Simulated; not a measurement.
# C₃H₁₅Ge₂NSi: single points with varied inputs

How do the results and run time of C₃H₁₅Ge₂NSi respond when the settings are drawn wide?

The runs use an electronic-structure code, Gaussian basis; the settings change from run to run.

## (1) The molecule

The geometry comes from an earlier relaxation with PBE0-D4 in a triple-zeta def2 set; it is a stationary point, not always the lowest conformer.

SMILES `C[N](C)[Ge]([CH3])([SiH3])[GeH3]`, 22 atoms, charge 0, spin multiplicity 1.

Atoms are counted from 1 here; the program's logs count them from 0.

Bond lengths: C1–N2 1.443 Å, C1–H8 1.093 Å, C1–H9 1.097 Å, C1–H10 1.104 Å, N2–C3 1.444 Å, N2–Ge4 1.857 Å, C3–H11 1.104 Å, C3–H12 1.097 Å, C3–H13 1.092 Å, Ge4–C5 1.958 Å, Ge4–Si6 2.388 Å, Ge4–Ge7 2.450 Å, C5–H14 1.091 Å, C5–H15 1.091 Å, C5–H16 1.091 Å, Si6–H17 1.488 Å, Si6–H18 1.489 Å, Si6–H19 1.488 Å and more. Angles: N2–C1–H8 110.8°, N2–C1–H9 109.9°, N2–C1–H10 113.7°, H8–C1–H9 107.4°, H8–C1–H10 107.7°, H9–C1–H10 107.2°, C1–N2–C3 111.8°, C1–N2–Ge4 116.5°, C3–N2–Ge4 116.1°, N2–C3–H11 113.5°, N2–C3–H12 109.8°, N2–C3–H13 110.8°, H11–C3–H12 107.2°, H11–C3–H13 107.9°, H12–C3–H13 107.3°, N2–Ge4–C5 107.1°, N2–Ge4–Si6 107.7°, N2–Ge4–Ge7 111.4° and more.

Coordinates:

```mol
C3H15Ge2NSi
  3D, bonds by distance, orders not assigned

 22 21  0  0  0  0  0  0  0  0999 V2000
   -1.0982   -0.4999    1.8914 C   0  0
   -1.0895    0.2840    0.6795 N   0  0
   -2.3119    0.1227   -0.0721 C   0  0
    0.4849    0.2682   -0.3060 Ge  0  0
    0.3052    1.6314   -1.7004 C   0  0
    2.2790    0.7861    1.1818 Si  0  0
    0.8672   -1.9157   -1.3475 Ge  0  0
   -0.1849   -0.3320    2.4682 H   0  0
   -1.9440   -0.2012    2.5226 H   0  0
   -1.1888   -1.5856    1.7161 H   0  0
   -2.4977   -0.9168   -0.3939 H   0  0
   -3.1684    0.4306    0.5400 H   0  0
   -2.3047    0.7543   -0.9630 H   0  0
    1.2644    1.7789   -2.1989 H   0  0
   -0.4286    1.3308   -2.4493 H   0  0
   -0.0091    2.5742   -1.2502 H   0  0
    2.5343   -0.3306    2.1313 H   0  0
    3.5131    1.0037    0.3783 H   0  0
    1.9924    2.0201    1.9626 H   0  0
   -0.2167   -2.2373   -2.3951 H   0  0
    0.8616   -3.0468   -0.3027 H   0  0
    2.2309   -1.9492   -2.0640 H   0  0
  1  2  8  0
  2  3  8  0
  2  4  8  0
  4  5  8  0
  4  6  8  0
  4  7  8  0
  1  8  8  0
  1  9  8  0
  1 10  8  0
  3 11  8  0
  3 12  8  0
  3 13  8  0
  5 14  8  0
  5 15  8  0
  5 16  8  0
  6 17  8  0
  6 18  8  0
  6 19  8  0
  7 20  8  0
  7 21  8  0
  7 22  8  0
M  END
```

## (2) wB97X/ANO-RCC-VTZP

Set apart from the defaults: unrestricted orbitals, coordinates scaled by 1.25.

Input file in.yaml:

```yaml
crystal:
  periodic: [false, false, false]
  atoms:
    - {symbol: C, position_ang: [-1.372789, -0.624824, 2.364200]}
    - {symbol: N, position_ang: [-1.361851, 0.355044, 0.849432]}
    - {symbol: C, position_ang: [-2.889816, 0.153363, -0.090161]}
    - {symbol: Ge, position_ang: [0.606132, 0.335204, -0.382508]}
    - {symbol: C, position_ang: [0.381539, 2.039218, -2.125539]}
    - {symbol: Si, position_ang: [2.848724, 0.982585, 1.477188]}
    - {symbol: Ge, position_ang: [1.084028, -2.394642, -1.684360]}
    - {symbol: H, position_ang: [-0.231153, -0.414985, 3.085297]}
    - {symbol: H, position_ang: [-2.429988, -0.251541, 3.153277]}
    - {symbol: H, position_ang: [-1.486046, -1.982028, 2.145106]}
    - {symbol: H, position_ang: [-3.122167, -1.145947, -0.492368]}
    - {symbol: H, position_ang: [-3.960520, 0.538273, 0.674947]}
    - {symbol: H, position_ang: [-2.880843, 0.942819, -1.203812]}
    - {symbol: H, position_ang: [1.580512, 2.223616, -2.748667]}
    - {symbol: H, position_ang: [-0.535734, 1.663507, -3.061568]}
    - {symbol: H, position_ang: [-0.011408, 3.217790, -1.562722]}
    - {symbol: H, position_ang: [3.167884, -0.413260, 2.664111]}
    - {symbol: H, position_ang: [4.391334, 1.254618, 0.472868]}
    - {symbol: H, position_ang: [2.490472, 2.525089, 2.453277]}
    - {symbol: H, position_ang: [-0.270925, -2.796619, -2.993881]}
    - {symbol: H, position_ang: [1.077001, -3.808457, -0.378341]}
    - {symbol: H, position_ang: [2.788616, -2.436449, -2.580026]}
basis:
  gaussian: {orbitals: ANO-RCC-VTZP}
magnetization: {spin_polarized: true, initial_magnetization: 0}
hamiltonian: {xc: {name: wB97X}}
output: {forces: true}
```

On the command line:

```
$ dft run in.yaml --threads 4 --pin off --events-out ev --progress --plain --max-ram 66560MiB --backend cuda --devices 0, --max-vram 37GiB
```

The log of the run, cut to the lines that bear on the results:

```text
Functional definition: wB97X
  name "wB97X"
  cite "Chai & Head-Gordon, J. Chem. Phys. 128, 084106 (2008) doi:10.1063/1.2834918"
  cite "Becke, J. Chem. Phys. 107, 8554 (1997) doi:10.1063/1.475007"
[...]
  # The coefficients of nought are those of the uniform gas.
[...]
      + exact_x_lr(omega)
[...]
      + integral(e_c_pw_opposite_spin*poly(b97_u_opposite, 1, cos1, cos2, cos3, cos4))
3047 factors; their error is unknown
860 factors; integrals over basis functions are off by at most 2.3e-5 eV
[...]
mean field -126951.97007262 eV, -4665.3988490327 hartree, gradient 1.8e-6 eV, S^2 0.000000; 3 other end points of the search recorded, 0 dependent functions left out
[...]
reference -126951.96996970 eV, -4665.3988452506 hartree; 59, 59 occupied and 391, 391 virtual orbitals, 3047 factors
Total energy: -126951.96996970 eV, -4665.3988452506 hartree
Relativity: scalar
Atom 0 at    -1.372789    -0.624824     2.364200 Å, force    -0.190599    -0.789073     0.338559 eV/Å
Atom 1 at    -1.361851     0.355044     0.849432 Å, force    -1.341284    -1.586373     0.289144 eV/Å
Atom 2 at    -2.889816     0.153363    -0.090161 Å, force    -0.604641    -0.567649    -0.270188 eV/Å
Atom 3 at     0.606132     0.335204    -0.382508 Å, force    -1.245563     0.311575     0.003983 eV/Å
Atom 4 at     0.381539     2.039218    -2.125539 Å, force    -0.205261     1.461531    -1.322903 eV/Å
Atom 5 at     2.848724     0.982585     1.477188 Å, force     0.968533     0.329462     0.735813 eV/Å
Atom 6 at     1.084028    -2.394642    -1.684360 Å, force     0.227764    -1.067089    -0.557545 eV/Å
Atom 7 at    -0.231153    -0.414985     3.085297 Å, force    -3.831585    -0.535354    -2.723531 eV/Å
Atom 8 at    -2.429988    -0.251541     3.153277 Å, force     3.581941    -1.096221    -2.932309 eV/Å
Atom 9 at    -1.486046    -1.982028     2.145106 Å, force     0.391176     4.619803     0.629331 eV/Å
Atom 10 at    -3.122167    -1.145947    -0.492368 Å, force     0.890605     4.374118     1.399494 eV/Å
Atom 11 at    -3.960520     0.538273     0.674947 Å, force     3.881113    -1.275240    -2.425352 eV/Å
Atom 12 at    -2.880843     0.942819    -1.203812 Å, force     0.280517    -2.647982     3.933043 eV/Å
Atom 13 at     1.580512     2.223616    -2.748667 Å, force    -4.062507    -0.711176     2.215938 eV/Å
Atom 14 at    -0.535734     1.663507    -3.061568 Å, force     3.125324     1.203384     3.282082 eV/Å
Atom 15 at    -0.011408     3.217790    -1.562722 Å, force     1.344294    -4.093214    -1.885772 eV/Å
Atom 16 at     3.167884    -0.413260     2.664111 Å, force    -0.599317     2.433452    -2.100068 eV/Å
Atom 17 at     4.391334     1.254618     0.472868 Å, force    -2.717477    -0.480865     1.744701 eV/Å
Atom 18 at     2.490472     2.525089     2.453277 Å, force     0.623351    -2.721383    -1.725640 eV/Å
Atom 19 at    -0.270925    -2.796619    -2.993881 Å, force     2.118417     0.606399     2.039489 eV/Å
Atom 20 at     1.077001    -3.808457    -0.378341 Å, force     0.011531     2.199326    -2.049674 eV/Å
Atom 21 at     2.788616    -2.436449    -2.580026 Å, force    -2.646333     0.032569     1.381405 eV/Å
Dipole moment:    -0.053563     0.184039     0.019094 e Å
```

Run time: 53 s. Hardware: 1 × H100 (card shared with other runs) with 4 threads, shared host; peak host memory 2 GiB.

Largest force 4.757 eV/Å, dipole 0.93 D, ⟨S²⟩ 0.000.

## (3) LC-wPBE/def2-TZVPP

This run has a point charge of 0.50 e beside it.

Input file in.yaml:

```yaml
crystal:
  periodic: [false, false, false]
  atoms:
    - {symbol: C, position_ang: [-1.098231, -0.499859, 1.891360]}
    - {symbol: N, position_ang: [-1.089481, 0.284035, 0.679545]}
    - {symbol: C, position_ang: [-2.311853, 0.122690, -0.072129]}
    - {symbol: Ge, position_ang: [0.484905, 0.268163, -0.306007]}
    - {symbol: C, position_ang: [0.305231, 1.631375, -1.700431]}
    - {symbol: Si, position_ang: [2.278979, 0.786068, 1.181751]}
    - {symbol: Ge, position_ang: [0.867222, -1.915713, -1.347488]}
    - {symbol: H, position_ang: [-0.184923, -0.331988, 2.468238]}
    - {symbol: H, position_ang: [-1.943990, -0.201233, 2.522622]}
    - {symbol: H, position_ang: [-1.188836, -1.585622, 1.716085]}
    - {symbol: H, position_ang: [-2.497733, -0.916757, -0.393894]}
    - {symbol: H, position_ang: [-3.168416, 0.430618, 0.539958]}
    - {symbol: H, position_ang: [-2.304674, 0.754255, -0.963050]}
    - {symbol: H, position_ang: [1.264410, 1.778893, -2.198933]}
    - {symbol: H, position_ang: [-0.428587, 1.330806, -2.449254]}
    - {symbol: H, position_ang: [-0.009127, 2.574232, -1.250178]}
    - {symbol: H, position_ang: [2.534307, -0.330608, 2.131289]}
    - {symbol: H, position_ang: [3.513067, 1.003694, 0.378294]}
    - {symbol: H, position_ang: [1.992378, 2.020071, 1.962621]}
    - {symbol: H, position_ang: [-0.216740, -2.237295, -2.395104]}
    - {symbol: H, position_ang: [0.861601, -3.046765, -0.302673]}
    - {symbol: H, position_ang: [2.230893, -1.949159, -2.064021]}
basis:
  gaussian: {orbitals: def2-TZVPP, point_charges: [{charge: 0.50, position_ang: [7.200, 0.974, -0.479]}]}
hamiltonian: {xc: {name: LC-wPBE}}
```

Launched as before.

The log of the run, cut to the lines that bear on the results:

```text
Functional definition: LC-wPBE
  name "LC-wPBE"
  cite "Vydrov & Scuseria, J. Chem. Phys. 125, 234109 (2006) doi:10.1063/1.2409292"
  cite "Heyd & Scuseria, J. Chem. Phys. 120, 7274 (2004) doi:10.1063/1.1668634"
  cite "Ernzerhof & Perdew, J. Chem. Phys. 109, 3313 (1998) doi:10.1063/1.476928"
  cite "Perdew, Burke & Ernzerhof, Phys. Rev. Lett. 77, 3865 (1996) doi:10.1103/PhysRevLett.77.3865"
  parent pbe
[...]
2584 factors; their error is unknown
825 factors; integrals over basis functions are off by at most 2.5e-5 eV
[...]
mean field -125742.34429410 eV, -4620.9459215860 hartree, gradient 4.1e-5 eV, S^2 0.000000; 0 other end points of the search recorded, 0 dependent functions left out
reference -125742.34429411 eV, -4620.9459215864 hartree; 59, 59 occupied and 413, 413 virtual orbitals, 2584 factors
Total energy: -125742.34429411 eV, -4620.9459215864 hartree
```

It took 10 s on 1 × H100 (card shared with other runs) with 4 threads, shared host; peak host memory 1.1 GiB.

## (4) B97/aug-cc-pVDZ

Options: atoms shaken by 0.03 Å.

Input file in.yaml:

```yaml
crystal:
  periodic: [false, false, false]
  atoms:
    - {symbol: C, position_ang: [-1.120099, -0.514427, 1.889970]}
    - {symbol: N, position_ang: [-1.084399, 0.263989, 0.654591]}
    - {symbol: C, position_ang: [-2.365071, 0.117270, -0.107118]}
    - {symbol: Ge, position_ang: [0.445613, 0.302204, -0.296188]}
    - {symbol: C, position_ang: [0.335214, 1.615991, -1.717007]}
    - {symbol: Si, position_ang: [2.306771, 0.842557, 1.184971]}
    - {symbol: Ge, position_ang: [0.915664, -1.909233, -1.354504]}
    - {symbol: H, position_ang: [-0.136719, -0.270293, 2.492872]}
    - {symbol: H, position_ang: [-1.919805, -0.180112, 2.545503]}
    - {symbol: H, position_ang: [-1.164560, -1.598064, 1.695039]}
    - {symbol: H, position_ang: [-2.506200, -0.884578, -0.417198]}
    - {symbol: H, position_ang: [-3.219506, 0.436098, 0.519162]}
    - {symbol: H, position_ang: [-2.314277, 0.766087, -0.942683]}
    - {symbol: H, position_ang: [1.254960, 1.770144, -2.218662]}
    - {symbol: H, position_ang: [-0.402130, 1.310229, -2.422353]}
    - {symbol: H, position_ang: [0.030341, 2.571372, -1.228323]}
    - {symbol: H, position_ang: [2.593945, -0.255134, 2.206372]}
    - {symbol: H, position_ang: [3.518472, 0.987858, 0.340574]}
    - {symbol: H, position_ang: [1.984549, 2.001759, 1.988141]}
    - {symbol: H, position_ang: [-0.207967, -2.292119, -2.429452]}
    - {symbol: H, position_ang: [0.911940, -3.043467, -0.239415]}
    - {symbol: H, position_ang: [2.246421, -1.908938, -2.102767]}
basis:
  gaussian: {orbitals: aug-cc-pVDZ}
hamiltonian: {xc: {name: B97}}
output: {forces: true}
```

On the command line:

```
$ dft run in.yaml --threads 4 --pin off --events-out ev --progress --plain --max-ram 66560MiB --backend cpu
```

The log of the run, cut to the lines that bear on the results:

```text
Functional definition: B97
  name "B97"
  cite "Becke, J. Chem. Phys. 107, 8554 (1997) doi:10.1063/1.475007"
[...]
      + integral(e_c_pw_opposite_spin*poly(b97_u_opposite, cos0, cos1, cos2))
3293 factors; integrals over basis functions are off by at most 7.8e-4 eV
[...]
mean field -125750.31163816 eV, -4621.2387160798 hartree, gradient 1.5e-5 eV, S^2 0.000000; 0 other end points of the search recorded, 0 dependent functions left out
[...]
reference -125750.31173913 eV, -4621.2387197903 hartree; 59, 59 occupied and 267, 267 virtual orbitals, 3293 factors
Total energy: -125750.31173913 eV, -4621.2387197903 hartree
Atom 0 at    -1.120099    -0.514427     1.889970 Å, force     2.558799     0.784865     0.613087 eV/Å
Atom 1 at    -1.084399     0.263989     0.654591 Å, force    -2.367913     0.156812     0.700593 eV/Å
[...]
Atom 12 at    -2.314277     0.766087    -0.942683 Å, force    -0.132624     0.779362    -1.259118 eV/Å
Atom 13 at     1.254960     1.770144    -2.218662 Å, force     1.310811     0.101546    -0.601526 eV/Å
Atom 14 at    -0.402130     1.310229    -2.422353 Å, force    -0.879018    -0.168835    -0.873191 eV/Å
Atom 15 at     0.030341     2.571372    -1.228323 Å, force     0.039480    -0.286726    -0.423156 eV/Å
Atom 16 at     2.593945    -0.255134     2.206372 Å, force    -0.083075     0.205930    -0.397604 eV/Å
Atom 17 at     3.518472     0.987858     0.340574 Å, force     0.213207     0.216515    -0.076494 eV/Å
Atom 18 at     1.984549     2.001759     1.988141 Å, force    -0.059027     0.985542     0.384966 eV/Å
Atom 19 at    -0.207967    -2.292119    -2.429452 Å, force     0.491975     0.138129     0.497808 eV/Å
Atom 20 at     0.911940    -3.043467    -0.239415 Å, force     0.075106     0.363484    -0.522348 eV/Å
Atom 21 at     2.246421    -1.908938    -2.102767 Å, force     0.343961    -0.084672    -0.115473 eV/Å
Dipole moment:    -0.216558     0.205254    -0.023656 e Å
```

Wall time 47 s (4 threads, shared host); peak memory 2.5 GiB.

Largest force 2.746 eV/Å, dipole 1.44 D.

## (5) PBE0/STO-3G

This run has a grid of angular degree 11, finite nuclei, D3(BJ) with three-body dispersion.

Input file in.yaml:

```yaml
crystal:
  periodic: [false, false, false]
  atoms:
    - {symbol: C, position_ang: [-1.098231, -0.499859, 1.891360]}
    - {symbol: N, position_ang: [-1.089481, 0.284035, 0.679545]}
    - {symbol: C, position_ang: [-2.311853, 0.122690, -0.072129]}
    - {symbol: Ge, position_ang: [0.484905, 0.268163, -0.306007]}
    - {symbol: C, position_ang: [0.305231, 1.631375, -1.700431]}
    - {symbol: Si, position_ang: [2.278979, 0.786068, 1.181751]}
    - {symbol: Ge, position_ang: [0.867222, -1.915713, -1.347488]}
    - {symbol: H, position_ang: [-0.184923, -0.331988, 2.468238]}
    - {symbol: H, position_ang: [-1.943990, -0.201233, 2.522622]}
    - {symbol: H, position_ang: [-1.188836, -1.585622, 1.716085]}
    - {symbol: H, position_ang: [-2.497733, -0.916757, -0.393894]}
    - {symbol: H, position_ang: [-3.168416, 0.430618, 0.539958]}
    - {symbol: H, position_ang: [-2.304674, 0.754255, -0.963050]}
    - {symbol: H, position_ang: [1.264410, 1.778893, -2.198933]}
    - {symbol: H, position_ang: [-0.428587, 1.330806, -2.449254]}
    - {symbol: H, position_ang: [-0.009127, 2.574232, -1.250178]}
    - {symbol: H, position_ang: [2.534307, -0.330608, 2.131289]}
    - {symbol: H, position_ang: [3.513067, 1.003694, 0.378294]}
    - {symbol: H, position_ang: [1.992378, 2.020071, 1.962621]}
    - {symbol: H, position_ang: [-0.216740, -2.237295, -2.395104]}
    - {symbol: H, position_ang: [0.861601, -3.046765, -0.302673]}
    - {symbol: H, position_ang: [2.230893, -1.949159, -2.064021]}
basis:
  gaussian: {orbitals: STO-3G, final_grid: {core_spheres: 5, valence_spheres: 4, degree: 11}, nuclear_model: gaussian}
hamiltonian: {xc: {name: PBE0}, dispersion: d3bjatm}
output: {forces: true}
```

Launched as before.

The log of the run, cut to the lines that bear on the results:

```text
Functional definition: PBE0
  name "PBE0"
  cite "Adamo & Barone, J. Chem. Phys. 110, 6158 (1999) doi:10.1063/1.478522"
  cite "Perdew, Burke & Ernzerhof, Phys. Rev. Lett. 77, 3865 (1996) doi:10.1103/PhysRevLett.77.3865"
  parent pbe
[...]
953 factors; integrals over basis functions are off by at most 3.5e-5 eV
[...]
mean field -124288.71409450 eV, -4567.5259970568 hartree, gradient 4.7e-5 eV, S^2 0.000000; 0 other end points of the search recorded, 0 dependent functions left out
[...]
reference -124288.71417033 eV, -4567.5259998432 hartree; 59, 59 occupied and 21, 21 virtual orbitals, 953 factors
Total energy: -124289.28379947 eV, -4567.5469333282 hartree
Atom 0 at    -1.098231    -0.499859     1.891360 Å, force    -0.357804    -0.615053     0.803208 eV/Å
Atom 1 at    -1.089481     0.284035     0.679545 Å, force     3.025521     1.419452    -1.554499 eV/Å
[...]
Atom 12 at    -2.304674     0.754255    -0.963050 Å, force    -0.001782     0.205154    -0.342834 eV/Å
Atom 13 at     1.264410     1.778893    -2.198933 Å, force     0.067596     0.099035    -0.173243 eV/Å
Atom 14 at    -0.428587     1.330806    -2.449254 Å, force    -0.044375     0.041663    -0.136588 eV/Å
Atom 15 at    -0.009127     2.574232    -1.250178 Å, force    -0.047213     0.302505    -0.135620 eV/Å
Atom 16 at     2.534307    -0.330608     2.131289 Å, force    -0.190468     0.775990    -0.662483 eV/Å
Atom 17 at     3.513067     1.003694     0.378294 Å, force    -0.841313    -0.145848     0.620275 eV/Å
Atom 18 at     1.992378     2.020071     1.962621 Å, force     0.224121    -0.883785    -0.529642 eV/Å
Atom 19 at    -0.216740    -2.237295    -2.395104 Å, force     1.656888     0.452045     1.599221 eV/Å
Atom 20 at     0.861601    -3.046765    -0.302673 Å, force     0.025466     1.745457    -1.583810 eV/Å
Atom 21 at     2.230893    -1.949159    -2.064021 Å, force    -2.101102     0.023402     1.092382 eV/Å
Dipole moment:     0.043565    -0.025130    -0.037635 e Å
```

Run time: 2.7 s. Hardware: 4 threads, shared host; peak memory 0.25 GiB.

Largest force 3.686 eV/Å, dipole 0.30 D.

## (6) BLYP/pcseg-2

This run has D3(BJ) with three-body dispersion, relativity set to none, high accuracy.

Changes to in.yaml since step 5:

```diff
@@ -26,4 +26,5 @@
 basis:
-  gaussian: {orbitals: STO-3G, final_grid: {core_spheres: 5, valence_spheres: 4, degree: 11}, nuclear_model: gaussian}
-hamiltonian: {xc: {name: PBE0}, dispersion: d3bjatm}
+  gaussian: {orbitals: pcseg-2}
+hamiltonian: {xc: {name: BLYP}, dispersion: d3bjatm, pseudopotentials: {relativity: none}}
+accuracy: high
 output: {forces: true}
```

On the command line:

```
$ dft run in.yaml --threads 4 --pin off --events-out ev --progress --plain --max-ram 66560MiB --backend cuda --devices 0, --max-vram 37GiB
```

The log of the run, cut to the lines that bear on the results:

```text
Functional definition: BLYP
  name "BLYP"
  cite "Becke, Phys. Rev. A 38, 3098 (1988) doi:10.1103/PhysRevA.38.3098"
  cite "Lee, Yang & Parr, Phys. Rev. B 37, 785 (1988) doi:10.1103/PhysRevB.37.785"
[...]
8299 factors; integrals over basis functions are off by at most 1.0e-7 eV
[...]
mean field -125765.13641347 eV, -4621.7835165238 hartree, gradient 6.6e-8 eV, S^2 0.000000; 0 other end points of the search recorded, 0 dependent functions left out
[...]
reference -125765.13649887 eV, -4621.7835196622 hartree; 59, 59 occupied and 391, 391 virtual orbitals, 8299 factors
Total energy: -125766.46446188 eV, -4621.8323214029 hartree
Atom 0 at    -1.098231    -0.499859     1.891360 Å, force     0.046982    -0.195428     0.464648 eV/Å
Atom 1 at    -1.089481     0.284035     0.679545 Å, force    -0.035476     0.353433     0.126396 eV/Å
[...]
Atom 12 at    -2.304674     0.754255    -0.963050 Å, force    -0.018182     0.059558    -0.104901 eV/Å
Atom 13 at     1.264410     1.778893    -2.198933 Å, force     0.111710     0.017242    -0.060152 eV/Å
Atom 14 at    -0.428587     1.330806    -2.449254 Å, force    -0.087090    -0.028731    -0.088357 eV/Å
Atom 15 at    -0.009127     2.574232    -1.250178 Å, force    -0.038466     0.117288     0.045462 eV/Å
Atom 16 at     2.534307    -0.330608     2.131289 Å, force     0.011872    -0.024982     0.026957 eV/Å
Atom 17 at     3.513067     1.003694     0.378294 Å, force     0.038216     0.008140    -0.021192 eV/Å
Atom 18 at     1.992378     2.020071     1.962621 Å, force    -0.000643     0.039021     0.029968 eV/Å
Atom 19 at    -0.216740    -2.237295    -2.395104 Å, force    -0.100266    -0.054084    -0.112094 eV/Å
Atom 20 at     0.861601    -3.046765    -0.302673 Å, force     0.003502    -0.126278     0.088623 eV/Å
Atom 21 at     2.230893    -1.949159    -2.064021 Å, force     0.138618    -0.025540    -0.080273 eV/Å
Dipole moment:    -0.142106     0.129691    -0.032243 e Å
```

It took 22 s on 1 × H100 (card shared with other runs) with 4 threads, shared host; peak host memory 2 GiB.

Largest force 0.506 eV/Å, dipole 0.94 D.

[end of part 1 of 2]

Hardware for the timed runs behind this: 4 threads (processor not recorded), plus one NVIDIA H100 GPU for 4 of the runs. Some GPUs were shared with other jobs. The program was a development build.
